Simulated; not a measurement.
# SiC (Moissanite): a point defect seen from the nuclei (Mn on a Si site), part 2 of 3

Wanted: the field gradients around Mn on a Si site in SiC (Moissanite), cell charge -2, before and after the neighbours move. The cell is a supercell built from a COD entry. Planned: a single point, then a relaxation, then a check of n_extra_bands.

DFT, PBE, plane-wave PAW, default files, scalar-relativistic, as far as a step names no other. The steps go on from the part before.

### 3 Ions relaxed

input.yaml: that of step 2 with these lines changed.

```diff
@@ -53 +53,4 @@
   efg: { quadrupole_moments_barn: { Mn: 0.33 }, contact_densities: true }
+relax:
+  f_tol: 0.03
+  max_steps: 40
```

The run is started by

```console
dft run input.yaml --threads 1 --pin off --max-ram 3072MiB --backend cpu --events-out ev --progress --plain --runs-dir out
```

What it wrote:

```text
Warning: output.stress: scf.convergence.dr2_threshold = 1e-7 eV (the SCF's general default) is looser than the 3.2e-9 eV advised for a printed stress (1e-10 eV for each atom of the cell: 32). What an SCF threshold leaves in a stress goes as its square root, and in the free energy as the threshold itself, and one threshold admits the most on a small cell: of the crystals measured, under no hybrid functional and no lock of the moments, on runs that ended without the residual-converged pass, on stresses that held no estimate of that error, the worst erred by over 100 MPa in a component at 1e-7 eV an atom and by under 5 at 1e-10. Every solve of this run answers to scf.convergence.dr2_threshold, and the tensor of one is reported: a single SCF on the reported geometry and on this run's grids (its basis.xc_grid and basis.ecutrho_ratio typed), with scf.convergence.dr2_threshold at 3.2e-9 eV or tighter, prints it and tightens no other solve. Else set scf.convergence.dr2_threshold to 3.2e-9 eV or tighter. The threshold is an SCF's pass mark: one that does not reach it within its budget of iterations ends unconverged, or closes short of it on a stop that the run arms, and scf.convergence.dr2_threshold's page says what that costs each kind of run
Warning: RAYON_NUM_THREADS=1 ignored (pool sized by the plan → 1); use --threads N
Engine: dft, aarch64-unknown-linux-gnu
Pseudopotentials: kind: paw
Pseudopotential: Mn, paw, valence charge 15, recommended cutoff 420 eV (normal), Mn.paw
Pseudopotential: Si, paw, valence charge 4, recommended cutoff 420 eV (normal), Si.paw
Pseudopotential: C, paw, valence charge 4, recommended cutoff 420 eV (normal), C.paw
Functional definition: PBE
  parameter kappa = 0.804
  parameter beta = 0.06672455060314922
  exchange = pbe_x(kappa = kappa, mu = beta*pi^2/3)
  correlation = pbe_c(beta = beta)
Crystal: 32 atoms, lattice volume = 330.912 Å³
Basis set: ecut = 420 eV, 6459 PW (Γ), exchange–correlation on 90×90×144 points (8 copies of the dense FFT grid, shifted against one another)
Bands: 105, of which v1, the nominal top of the filled ones, is band 71 counted from 1 (70 counted from 0)
Symmetry: 6 space group operations
Space group: P3m1 (ITA 156), of the structure as read, at distance tolerance 6.9e-5 Å
Magnetic group: BNS 156.49 (UNI 1279), of the structure as read, at distance tolerance 6.9e-5 Å
k-points: 8 of 32 (time reversal used)
Non-local potential: Mn, projectors of the file, l = 0: 3, l = 1: 2, l = 2: 3, l = 3: 1
Non-local potential: Si, projectors of the file, l = 0: 2, l = 1: 2, l = 2: 2
Non-local potential: C, projectors of the file, l = 0: 2, l = 1: 2, l = 2: 1
PAW form: soft (Blöchl's): semilocal exchange-correlation on the pseudo side does not see the compensation charge
PAW one-centre angular grid: Mn, 590 points (default); XC on 64 Gauss nodes
PAW one-centre angular grid: Si, 110 points (default); XC on 64 Gauss nodes
PAW one-centre angular grid: C, 110 points (default); XC on 64 Gauss nodes
Initial density: superposition of atomic densities (chi_scale 0.1, normalization cell, long waves kept (reshape's long-wave potential 0.54 eV rms))
Starting moments: Σ|m| = 5 μB on 1 of 32 sites
Initial wavefunctions: pseudopotential atomic-orbital guess
Functional: x = pbe(κ = 0.804, μ = 0.2195149727645171), c = pbe(β = 0.06672455060314922)
SCF iter   1: F=—  HF=-17455.797375 eV  |F-HF|=—  |Δ(HF+E_count)|=         —  Δρ=7.42e-2 (↑7.41e-2 ↓7.42e-2)  dr2=9.55e1  dr2_m=3.47e-1  M=5.000 μB ∫|m|=5.034 μB  β_m=0.30  ethr=3.10e-3  ⟨swp⟩=6.1  Hψ=7433  notcnv=0  defer=107
Mixer restart at iter 1: flushing history
preconditioner: auto → Resta (q_TF=auto, 2.367 Å⁻¹)  ε∞=4.5  [insulator: Δε(μ)=1.617 eV  Ē_g=12.568 eV  σ=0.010 eV  W_gap=1.00  n_scr=72 (ndim 8)  ℏωp=23.5 eV  f_vac=0.000  D(μ)=0.00/eV (n_scr^D=0)  ε∞_Penn≈4.5]
spin=Collinear: Resta preconditioning applied to the charge; magnetization (m = ρ↑ − ρ↓) channel mixes plain (no charge-response kernel on spin).
SCF iter   2: F=—  HF=-17436.994049 eV  |F-HF|=—  |Δ(HF+E_count)|=    1.88e1  Δρ=4.27e-2 (↑4.20e-2 ↓4.27e-2)  dr2=3.04e1  dr2_m=3.41e-1  M=5.000 μB ∫|m|=5.052 μB  β_m=0.48  ethr=3.10e-3  ⟨swp⟩=3.0  Hψ=3157  notcnv=0  defer=441
SCF iter   3: F=—  HF=-17430.064397 eV  |F-HF|=—  |Δ(HF+E_count)|=    6.93e0  Δρ=1.76e-2 (↑1.76e-2 ↓1.47e-2)  dr2=1.37e0  dr2_m=4.12e-1  M=4.328 μB ∫|m|=4.537 μB  β_m=0.74  ethr=3.10e-3  ⟨swp⟩=3.1  Hψ=3088  notcnv=0  defer=445
SCF iter   4: F=—  HF=-17430.270436 eV  |F-HF|=—  |Δ(HF+E_count)|=   2.06e-1  Δρ=8.11e-3 (↑5.18e-3 ↓8.11e-3)  dr2=1.12e0  dr2_m=2.25e-2  M=4.643 μB ∫|m|=4.748 μB  β_m=0.79  ethr=9.73e-4  ⟨swp⟩=3.2  Hψ=2276  notcnv=0  defer=429
SCF iter   5: F=—  HF=-17430.321236 eV  |F-HF|=—  |Δ(HF+E_count)|=   5.08e-2  Δρ=6.35e-3 (↑6.35e-3 ↓1.04e-3)  dr2=1.58e-1  dr2_m=2.74e-2  M=4.423 μB ∫|m|=4.584 μB  β_m=0.74  ethr=7.92e-4  ⟨swp⟩=3.0  Hψ=2963  notcnv=0  defer=429
SCF iter   6: F=—  HF=-17430.303882 eV  |F-HF|=—  |Δ(HF+E_count)|=         —  Δρ=2.34e-3 (↑6.21e-4 ↓2.34e-3)  dr2=2.53e-2  dr2_m=3.28e-3  M=4.327 μB ∫|m|=4.500 μB  β_m=0.74  ethr=1.12e-4  ⟨swp⟩=3.5  Hψ=3317  notcnv=0  defer=411
SCF iter   7: F=—  HF=-17430.300557 eV  |F-HF|=—  |Δ(HF+E_count)|=   3.32e-3  Δρ=1.15e-3 (↑1.15e-3 ↓3.60e-4)  dr2=1.08e-2  dr2_m=8.19e-4  M=4.275 μB ∫|m|=4.465 μB  β_m=0.82  ethr=1.80e-5  ⟨swp⟩=3.1  Hψ=3026  notcnv=0  defer=411
SCF iter   8: F=—  HF=-17430.301094 eV  |F-HF|=—  |Δ(HF+E_count)|=   5.38e-4  Δρ=2.78e-4 (↑2.78e-4 ↓2.04e-4)  dr2=1.64e-3  dr2_m=6.79e-5  M=4.284 μB ∫|m|=4.473 μB  β_m=0.79  ethr=7.67e-6  ⟨swp⟩=2.6  Hψ=2150  notcnv=0  defer=411
SCF iter   9: F=—  HF=-17430.300953 eV  |F-HF|=—  |Δ(HF+E_count)|=   1.41e-4  Δρ=5.26e-5 (↑3.84e-5 ↓5.26e-5)  dr2=2.49e-5  dr2_m=1.10e-6  M=4.296 μB ∫|m|=4.483 μB  β_m=0.78  ethr=1.16e-6  ⟨swp⟩=2.0  Hψ=1827  notcnv=0  defer=411
SCF iter  10: F=—  HF=-17430.300952 eV  |F-HF|=—  |Δ(HF+E_count)|=   8.84e-7  Δρ=3.02e-5 (↑3.02e-5 ↓2.88e-5)  dr2=1.57e-5  dr2_m=1.97e-7  M=4.297 μB ∫|m|=4.484 μB  β_m=0.89  ethr=1.76e-8  ⟨swp⟩=2.0  Hψ=2814  notcnv=0  defer=411
SCF iter  11: F=-17430.300938 eV  HF=-17430.300955 eV  |F-HF|=1.70e-5  |Δ(HF+E_count)|=   2.79e-6  Δρ=3.33e-5 (↑3.03e-5 ↓3.33e-5)  dr2=1.78e-5  dr2_m=8.04e-8  M=4.296 μB ∫|m|=4.484 μB  ethr=1.11e-8  ⟨swp⟩=2.0  Hψ=4056  notcnv=0
SCF 1 converged in 11 iterations: F = -17430.300938 eV  dr2 = 1.78e-5
relax step   1: F+E_penalty+E_count = -17430.30093804 eV  Δ(F+E_penalty+E_count) = +0.000e0 eV  max|allowed force component| = 2.413e0 eV/Å  Δτ_max = 0.0000 Å  (11 SCF iters, dr2 threshold 2.25e-5 eV, accepted)
[... 14 lines left out ...]
relax step   2: F+E_penalty+E_count = -17431.09365717 eV  Δ(F+E_penalty+E_count) = -7.927e-1 eV  max|allowed force component| = 1.349e0 eV/Å  Δτ_max = 0.0772 Å  (7 SCF iters, dr2 threshold 1.00e-4 eV, accepted)
[... 10 lines left out ...]
relax step   3: F+E_penalty+E_count = -17431.52008753 eV  Δ(F+E_penalty+E_count) = -4.264e-1 eV  max|allowed force component| = 5.869e-1 eV/Å  Δτ_max = 0.0924 Å  (7 SCF iters, dr2 threshold 1.00e-4 eV, accepted)
[... 9 lines left out ...]
relax step   4: F+E_penalty+E_count = -17431.55712138 eV  Δ(F+E_penalty+E_count) = -3.703e-2 eV  max|allowed force component| = 1.211e-1 eV/Å  Δτ_max = 0.0226 Å  (6 SCF iters, dr2 threshold 6.52e-5 eV, accepted)
[... 10 lines left out ...]
relax step   5: F+E_penalty+E_count = -17431.56423575 eV  Δ(F+E_penalty+E_count) = -7.114e-3 eV  max|allowed force component| = 8.093e-2 eV/Å  Δτ_max = 0.0104 Å  (7 SCF iters, dr2 threshold 9.17e-7 eV, accepted)
[... 9 lines left out ...]
relax step   6: F+E_penalty+E_count = -17431.56460830 eV  Δ(F+E_penalty+E_count) = -3.725e-4 eV  max|allowed force component| = 9.072e-3 eV/Å  Δτ_max = 0.0043 Å  (6 SCF iters, accepted)
NSCF: frozen V_eff on 8 k-points
the band table was solved once a step of the walk had ended and its energy, with any forces and stress, was formed, with the checks that follow a solve (9533 applications of the Hamiltonian). They found nothing against the state; the energy, forces and stress were not computed again (output.eigenvalues in the input reference)
SCF converged after 6 iterations
Magnetization: 5.0000 μB (73.0000 up, 68.0000 down)
Absolute magnetization: 5.0787 μB (∫|ρ↑−ρ↓|, with the PAW one-centre terms)
Spin contamination: 0.0303 ħ² per cell (⟨S²⟩ above its minimum at these occupations)
Per-site moments (μB) at R_I (Å): [(3.213498957662293, 0.828039868873625), (0.002457390682907008, 0.7793405961138754), (0.016315449891203364, 0.7573277496334301), (0.0022232937589742453, 0.7719105298501008), (0.016315449891203967, 0.7573277496334305), (0.0022232937589741026, 0.7719105298501008), (0.016315449891203586, 0.7573277496334301), (0.002223293758974144, 0.7719105298501008), (0.008417868313914877, 0.7510249629519383), (0.008648681927365455, 0.7517843203497744), (0.008417868313914946, 0.7510249629519384), (0.008648681927365466, 0.7517843203497744), (0.00841786831391491, 0.7510249629519388), (0.008648681927365485, 0.7517843203497744), (0.0021763315382047834, 0.7756797906520823), (0.00197179288863363, 0.7761745968930238), (0.001551739327415604, 0.7510249629519383), (0.010978451959722612, 0.7793405961138754), (0.0030841895841389115, 0.7756797906520825), (0.007008283385531021, 0.7719105298501008), (0.0030841895841389085, 0.7756797906520823), (0.007008283385530954, 0.7719105298501008), (0.0030841895841389813, 0.7756797906520825), (0.007008283385531019, 0.7719105298501008), (0.007814924309224192, 0.7721273725971132), (0.04073695111026979, 0.7517843203497744), (0.007814924309224376, 0.7721273725971133), (0.04073695111026963, 0.7517843203497744), (0.00781492430922418, 0.7721273725971132), (0.04073695111026981, 0.7517843203497744), (0.003612366504043224, 0.7813533422318024), (0.00923992428073976, 0.7761745968930238)]
Free energy (F): -17431.564608 eV
Harris-Foulkes:  -17431.564608 eV  (|F-HF|=9.25e-9)
Internal energy: -17431.564608 eV  (E = F + TS)
E sigma→0 (E₀):  -17431.564608 eV
Entropy (-TS):   -0.000000 eV (-0.000 meV/atom)
Fermi energy:    12.070549 eV
--- Per-component energies (eV) ---
[... 15 lines left out ...]
--- Forces (eV/Å), atoms counted from 1 ---
  atom   1  Mn    -0.00000000    -0.00000000     0.00132770
  atom   2  Si    -0.00000000    -0.00000000    -0.00200075
  atom   3  Si    -0.00086910    -0.00050177    -0.00157877
  atom   4  Si     0.00141075     0.00081450     0.00387009
  atom   5  Si     0.00000000     0.00100355    -0.00157877
  atom   6  Si     0.00000000    -0.00162899     0.00387009
[... 26 lines left out ...]
  max |Σ_I F_I| component: 3.80e-5 eV/Å
--- Stress (GPa, compression-positive) ---
        1.447075      -0.000000       0.000000
        0.000000       1.447075       0.000000
        0.000000       0.000000       2.926029
  P = ⅓ Tr σ = 1.9401 GPa (19.401 kbar)
--- PAW observables at the nuclei: V_zz in 10²¹ V/m², potentials from the cell's mean, atoms counted from 1 ---
  atom   1  Mn V_zz =    +0.012131   η = 0.0000   by run symmetry: allowed   C_q = +0.0968 MHz
            electrostatic potential = -3032.010107 V   contact ρ = 87798.096469 e/Å³   contact ρ_s (e/Å³): all electrons -1.996604, valence +5.578349
  atom   2  Si V_zz =    -0.043992   η = 0.0000   by run symmetry: allowed
            electrostatic potential = -1361.975659 V   contact ρ = 12807.541789 e/Å³   contact ρ_s (e/Å³): all electrons +0.053663, valence +0.054186
  atom   3  Si V_zz =    +2.343681   η = 0.0698   by run symmetry: allowed
            electrostatic potential = -1362.703323 V   contact ρ = 12807.341151 e/Å³   contact ρ_s (e/Å³): all electrons +0.553207, valence +0.555047
  atom   4  Si V_zz =    -0.463966   η = 0.9124   by run symmetry: allowed
            electrostatic potential = -1362.071080 V   contact ρ = 12807.287049 e/Å³   contact ρ_s (e/Å³): all electrons +0.071859, valence +0.072159
  atom   5  Si V_zz =    +2.343681   η = 0.0698   by run symmetry: allowed
            electrostatic potential = -1362.703323 V   contact ρ = 12807.341152 e/Å³   contact ρ_s (e/Å³): all electrons +0.553206, valence +0.555047
  atom   6  Si V_zz =    -0.463966   η = 0.9124   by run symmetry: allowed
            electrostatic potential = -1362.071080 V   contact ρ = 12807.287049 e/Å³   contact ρ_s (e/Å³): all electrons +0.071859, valence +0.072159
  atom   7  Si V_zz =    +2.343681   η = 0.0698   by run symmetry: allowed
            electrostatic potential = -1362.703323 V   contact ρ = 12807.341151 e/Å³   contact ρ_s (e/Å³): all electrons +0.553207, valence +0.555047
  atom   8  Si V_zz =    -0.463966   η = 0.9124   by run symmetry: allowed
            electrostatic potential = -1362.071080 V   contact ρ = 12807.287049 e/Å³   contact ρ_s (e/Å³): all electrons +0.071859, valence +0.072159
  atom   9  Si V_zz =    -2.008741   η = 0.6175   by run symmetry: allowed
            electrostatic potential = -1362.290806 V   contact ρ = 12807.220284 e/Å³   contact ρ_s (e/Å³): all electrons +0.317133, valence +0.317998
  atom  10  Si V_zz =    -2.400285   η = 0.0760   by run symmetry: allowed
            electrostatic potential = -1362.378396 V   contact ρ = 12807.461890 e/Å³   contact ρ_s (e/Å³): all electrons +0.365211, valence +0.365263
  atom  11  Si V_zz =    -2.008741   η = 0.6175   by run symmetry: allowed
            electrostatic potential = -1362.290806 V   contact ρ = 12807.220287 e/Å³   contact ρ_s (e/Å³): all electrons +0.317134, valence +0.317998
  atom  12  Si V_zz =    -2.400285   η = 0.0760   by run symmetry: allowed
            electrostatic potential = -1362.378396 V   contact ρ = 12807.461891 e/Å³   contact ρ_s (e/Å³): all electrons +0.365211, valence +0.365263
  atom  13  Si V_zz =    -2.008741   η = 0.6175   by run symmetry: allowed
            electrostatic potential = -1362.290806 V   contact ρ = 12807.220284 e/Å³   contact ρ_s (e/Å³): all electrons +0.317133, valence +0.317998
  atom  14  Si V_zz =    -2.400285   η = 0.0760   by run symmetry: allowed
            electrostatic potential = -1362.378396 V   contact ρ = 12807.461890 e/Å³   contact ρ_s (e/Å³): all electrons +0.365211, valence +0.365263
  atom  15  Si V_zz =    +1.101246   η = 0.0000   by run symmetry: allowed
            electrostatic potential = -1362.058937 V   contact ρ = 12807.412137 e/Å³   contact ρ_s (e/Å³): all electrons +0.076636, valence +0.076813
  atom  16  Si V_zz =    -0.612105   η = 0.0000   by run symmetry: allowed
            electrostatic potential = -1362.155224 V   contact ρ = 12807.346218 e/Å³   contact ρ_s (e/Å³): all electrons +0.051942, valence +0.052395
  atom  17  C  V_zz =    -1.281564   η = 0.0000   by run symmetry: allowed
            electrostatic potential = -419.507613 V   contact ρ = 867.025248 e/Å³   contact ρ_s (e/Å³): all electrons -0.168184, valence -0.163315
  atom  18  C  V_zz =    +0.128736   η = 0.0000   by run symmetry: allowed
            electrostatic potential = -418.793017 V   contact ρ = 867.116645 e/Å³   contact ρ_s (e/Å³): all electrons +0.112760, valence +0.118335
  atom  19  C  V_zz =    +0.081753   η = 0.3289   by run symmetry: allowed
            electrostatic potential = -418.690120 V   contact ρ = 866.974525 e/Å³   contact ρ_s (e/Å³): all electrons +0.001610, valence +0.004355
  atom  20  C  V_zz =    +0.141810   η = 0.1825   by run symmetry: allowed
            electrostatic potential = -418.756102 V   contact ρ = 866.997150 e/Å³   contact ρ_s (e/Å³): all electrons +0.064929, valence +0.068955
  atom  21  C  V_zz =    +0.081753   η = 0.3289   by run symmetry: allowed
            electrostatic potential = -418.690120 V   contact ρ = 866.974525 e/Å³   contact ρ_s (e/Å³): all electrons +0.001610, valence +0.004355
  atom  22  C  V_zz =    +0.141810   η = 0.1825   by run symmetry: allowed
            electrostatic potential = -418.756102 V   contact ρ = 866.997150 e/Å³   contact ρ_s (e/Å³): all electrons +0.064929, valence +0.068955
  atom  23  C  V_zz =    +0.081753   η = 0.3289   by run symmetry: allowed
            electrostatic potential = -418.690120 V   contact ρ = 866.974525 e/Å³   contact ρ_s (e/Å³): all electrons +0.001610, valence +0.004355
  atom  24  C  V_zz =    +0.141810   η = 0.1825   by run symmetry: allowed
            electrostatic potential = -418.756102 V   contact ρ = 866.997150 e/Å³   contact ρ_s (e/Å³): all electrons +0.064929, valence +0.068955
  atom  25  C  V_zz =    -0.325594   η = 0.4088   by run symmetry: allowed
            electrostatic potential = -418.666987 V   contact ρ = 867.024565 e/Å³   contact ρ_s (e/Å³): all electrons +0.084890, valence +0.088749
  atom  26  C  V_zz =    -1.491166   η = 0.4550   by run symmetry: allowed
            electrostatic potential = -419.925778 V   contact ρ = 867.111205 e/Å³   contact ρ_s (e/Å³): all electrons +0.029217, valence +0.067877
  atom  27  C  V_zz =    -0.325594   η = 0.4088   by run symmetry: allowed
            electrostatic potential = -418.666987 V   contact ρ = 867.024565 e/Å³   contact ρ_s (e/Å³): all electrons +0.084890, valence +0.088749
  atom  28  C  V_zz =    -1.491166   η = 0.4550   by run symmetry: allowed
            electrostatic potential = -419.925778 V   contact ρ = 867.111205 e/Å³   contact ρ_s (e/Å³): all electrons +0.029217, valence +0.067877
  atom  29  C  V_zz =    -0.325594   η = 0.4088   by run symmetry: allowed
            electrostatic potential = -418.666987 V   contact ρ = 867.024565 e/Å³   contact ρ_s (e/Å³): all electrons +0.084890, valence +0.088749
  atom  30  C  V_zz =    -1.491166   η = 0.4550   by run symmetry: allowed
            electrostatic potential = -419.925778 V   contact ρ = 867.111205 e/Å³   contact ρ_s (e/Å³): all electrons +0.029217, valence +0.067877
  atom  31  C  V_zz =    +0.056857   η = 0.0000   by run symmetry: allowed
            electrostatic potential = -418.465220 V   contact ρ = 866.988043 e/Å³   contact ρ_s (e/Å³): all electrons +0.038748, valence +0.040531
  atom  32  C  V_zz =    +0.429009   η = 0.0000   by run symmetry: allowed
            electrostatic potential = -418.986055 V   contact ρ = 867.033285 e/Å³   contact ρ_s (e/Å³): all electrons +0.027097, valence +0.035078
--- Band table (eV; the first three rows and the last of 16) ---
  k-point 0 ↑: bands = ["-69.2735", "-38.0628", "-38.0394", "-38.0394", "-5.8520", "-4.6800", "-4.3768", "-2.5676", "-2.5676", "-2.4770", "-2.1494", "-1.7038", "-1.7038", "-1.6127", "-1.5539", "-1.5539", "-1.1950", "-1.0177", "-0.7719", "-0.7719", "1.1439", "1.3668", "1.3668", "1.3877", "1.6052", "1.6209", "1.6209", "1.9867", "1.9867", "2.8476", "3.5641", "3.5641", "4.3133", "4.3133", "4.3664", "4.9286", "5.4084", "5.7610", "6.3087", "6.3087", "6.3503", "6.4949", "6.4949", "6.6727", "7.1128", "7.1128", "7.2803", "7.3228", "7.3228", "7.3425", "7.3634", "7.4047", "7.4047", "7.7590", "7.7590", "8.0898", "8.2719", "8.2719", "8.3022", "8.3022", "8.6401", "8.6891", "8.6891", "9.0017", "9.0017", "9.2381", "9.5229", "9.5229", "9.8236", "9.8236", "11.0342", "11.8929", "11.8929", "12.5218", "12.5218", "12.5844", "13.0392", "13.0392", "13.1566", "13.4489", "13.4489", "13.5120", "14.3076", "14.6934", "14.6960", "14.6960", "15.1473", "15.2364", "15.2364", "15.5275", "15.5359", "15.5359", "15.7870", "16.2088", "16.3617", "16.3617", "16.5396", "16.7390", "16.7390", "16.7929", "17.1261", "17.1261", "17.2602", "17.2602", "17.6996"]
[... 3 lines left out ...]
--- Relaxed structure (6 steps of the walk, 6 accepted, 0 SCFs on fresh bases) ---
  F+E_penalty+E_count = -17431.56460830 eV   max|allowed force component| = 9.072e-3 eV/Å
  atoms:
[... 32 lines left out ...]
--- Löwdin populations: 32 sites ---
  site symbol       q [e]    m [muB]
[... 32 lines left out ...]
  spilling = 0.010965 (of n_electrons = 141.000000)
```

Wall time 4.9 min (1 thread of Arm Neoverse V2, shared host); peak memory 1.1 GiB.

Step by step:

```tsv
step	energy change (eV)	largest force component (eV/Å)
1	0.0000	2.413
2	-0.7927	1.349
3	-1.2192	0.587
4	-1.2562	0.121
5	-1.2633	0.081
6	-1.2637	0.009
```

Atom 17 (C) moved farthest, 0.175 Å; the mean move was 0.046 Å.

State: gap on the mesh 0.26 eV, largest force 0.009 eV/Å, pressure 1.9 GPa, net moment 5.00 μB.

Against step 2 (V_zz in 10²¹ V/m²; 12 of 16 rows, with the four largest changes of size):

```tsv
site	atoms	V_zz, PBE	V_zz, PBE relaxed	η, PBE	η, PBE relaxed	m, PBE (μB)	m, PBE relaxed (μB)
Mn	1	0.54	0.012	0.00	0.00	2.66	3.21
C26	26, 28, 30	-1.48	-1.49	0.49	0.45	0.01	0.04
C17	17	-1.23	-1.28	0.00	0.00	0.00	0.00
Si3	3, 5, 7	2.38	2.34	0.19	0.07	0.02	0.02
Si9	9, 11, 13	2.41	-2.01	0.37	0.62	0.01	0.01
Si10	10, 12, 14	0.54	-2.40	0.40	0.08	0.01	0.01
C18	18	0.15	0.13	0.00	0.00	0.01	0.01
C32	32	0.63	0.43	0.00	0.00	0.01	0.01
C19	19, 21, 23	-0.17	0.082	0.49	0.33	0.00	0.00
Si15	15	2.08	1.10	0.00	0.00	0.00	0.00
Si2	2	1.17	-0.044	0.00	0.00	0.00	0.00
Si4	4, 6, 8	1.37	-0.46	0.02	0.91	0.00	0.00
```

Like atoms gathered into sites: 11 of 16, those nearest the defect, the farthest of each element and the two largest gradients.

```tsv
site	atoms	distance from the defect (Å)	V_zz (10²¹ V/m²)	η	C_Q (MHz)	m (μB)	A_iso (MHz)
Mn	1	0.00	0.012	0.00	0.097 (⁵⁵Mn)	3.21	-65.4 (⁵⁵Mn)
C26	26, 28, 30	2.01	-1.49	0.45	–	0.04	1.0 (¹³C)
C17	17	2.02	-1.28	0.00	–	0.00	-5.6 (¹³C)
Si9	9, 11, 13	3.02	-2.01	0.62	–	0.01	-8.4 (²⁹Si)
Si3	3, 5, 7	3.08	2.34	0.07	–	0.02	-14.6 (²⁹Si)
Si10	10, 12, 14	3.13	-2.40	0.08	–	0.01	-9.6 (²⁹Si)
C18	18	3.25	0.13	0.00	–	0.01	3.8 (¹³C)
C19	19, 21, 23	3.57	0.082	0.33	–	0.00	0.1 (¹³C)
C32	32	3.62	0.43	0.00	–	0.01	0.9 (¹³C)
C31	31	5.60	0.057	0.00	–	0.00	1.3 (¹³C)
Si4	4, 6, 8	5.85	-0.46	0.91	–	0.00	-1.9 (²⁹Si)
```

Direction of the V_zz axis (Cartesian unit vector):

```tsv
site	atom	x	y	z
Si2	2	0.00	0.00	1.00
Si3	3	0.33	0.19	0.92
Si9	9	0.87	-0.50	-0.02
Si10	10	0.16	-0.09	0.98
Si15	15	0.00	0.00	1.00
Si16	16	0.00	0.00	1.00
C17	17	0.00	0.00	1.00
C18	18	0.00	0.00	1.00
C19	19	0.19	0.11	0.98
```

The sizes of the gradients above 0.15 moved by 48 % in the median, over a factor of two at the site that moves most (small gradients counted from 0.15; Si10, 0.54 to -2.40), with a change of sign at Si9, Si10, C19 and others.

(Continued in part 3 of 3.)
